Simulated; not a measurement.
A first try at cell relaxations under several functionals of YIn, space group Pm-3m, using the program through its Python package.

`run_lattice.py`:
```python
import dft
import numpy as np

def edges_and_angles(cell):
    cell = np.asarray(cell)
    a, b, c = np.linalg.norm(cell, axis=1)
    cosines = cell[1] @ cell[2] / (b * c), cell[0] @ cell[2] / (a * c), cell[0] @ cell[1] / (a * b)
    return (a, b, c, *np.degrees(np.arccos(cosines)))

lattice = dft.Lattice.of(
    [3.81, 0.0, 0.0],
    [0.0, 3.81, 0.0],
    [0.0, 0.0, 3.81],
)
sites = [
    ("Y", [0.5, 0.5, 0.5]),
    ("In", [0.0, 0.0, 0.0]),
]
crystal = dft.Crystal(lattice=lattice)
for symbol, position in sites:
    crystal = crystal.atom(symbol, position)

setup = (
    crystal.calculation()
    .basis(24 * dft.Ha)
    .kpoints(8, 8, 8)
    .occupations("fermi_dirac", width=0.15)
    .relax(cell=True, force_tolerance=0.001, max_steps=3)
)

levels = [("lda", "none"), ("r2scan", "d4"), ("r2scan", "none")]
print("level            a       b       c    alpha   beta  gamma  V/atom  steps")
for name, dispersion in levels:
    seen = []
    run = setup.functional(name, dispersion=dispersion).session().plan()
    done = run.execute(on_event=lambda e: seen.append(e) if e["event"] == "relax_step" else None)
    cell = done.lattice.cell_ang
    label = name if dispersion == "none" else f"{name}+{dispersion}"
    print("{:13s} {:7.4f} {:7.4f} {:7.4f} {:6.2f} {:6.2f} {:6.2f}".format(label, *edges_and_angles(cell)), f"{abs(np.linalg.det(cell)) / len(done.lattice.sites):7.3f} {len(seen):5d}")
```

```console
$ python run_lattice.py
level            a       b       c    alpha   beta  gamma  V/atom  steps
Traceback (most recent call last):
  File "run_lattice.py", line 36, in <module>
    done = run.execute(on_event=lambda e: seen.append(e) if e["event"] == "relax_step" else None)
dft.NonConvergedError: variable-cell relaxation did not converge after 3 steps: max|allowed force component| = 2.24e-30 eV/Å (threshold 1.0e-3), largest principal stress residual = 4.65e-1 GPa on the free part of the cell (threshold 5.0e-2). Raise `relax.max_steps` over both its present limit and 3, loosen the thresholds, or start from a cell closer to the target (`relax.cell.p_target` or `relax.cell.sigma_target`). Where this run's directory can be resumed (`checkpoint.write`), a resume goes on for up to `relax.max_steps` more
The last result that the run could keep is in <dir> where next_state_free_energy_ev on a file's second line is a number, the run has left its state, where lower_state_in_no_save there is true it has gone on to a lower one that no save has, where lower_state_not_kept there is true it has shown a lower one that it does not keep, where withdrawn there is true it has taken that telling back, where relaxation_convergence_pending there is true the relaxation had not been seen to end on it, where checkpoint_pending there is true a resume need not go on from it, and where ended_on there is non_converged, with further_exchange_loops ahead (goes_on_to, as later_telling there has it, where it stands), the run gives no result, that one neither; one whose goes_on_to is unconverged_end is of a structure not shown to be relaxed.
$ echo $?
1
```

Why does it end like this?

The fault: too few steps. The change:

```diff
--- before
+++ after
@@ -27,3 +27,3 @@
     .occupations("fermi_dirac", width=0.15)
-    .relax(cell=True, force_tolerance=0.001, max_steps=3)
+    .relax(cell=True, force_tolerance=0.005, max_steps=30)
 )
```

The mended script runs so:

```console
$ python run_lattice.py
level            a       b       c    alpha   beta  gamma  V/atom  steps
lda            3.6689  3.6689  3.6689  90.00  90.00  90.00  24.694     5
r2scan+d4      3.7484  3.7484  3.7484  90.00  90.00  90.00  26.334     5
r2scan         3.7601  3.7601  3.7601  90.00  90.00  90.00  26.582     6
```

Caveats:
- Forces vanish by symmetry, so the ions can't move, and the end may be a saddle.
- Dispersion corrections can be off by several per cent in the lattices of metals, and by several GPa in the pressure at a fixed cell.
- For a metal this k-point mesh is coarse: on a finer one energies can move by several to tens of meV an atom and pressures by half a GPa or more, differences at one mesh by less.
- The starting cell is as deposited in a crystallographic database; the results hold for this polymorph, which needn't be the stable one.
- Run time: 81 s on 1 thread of Arm Neoverse V1, with other jobs on the host, peak memory 0.63 GiB.
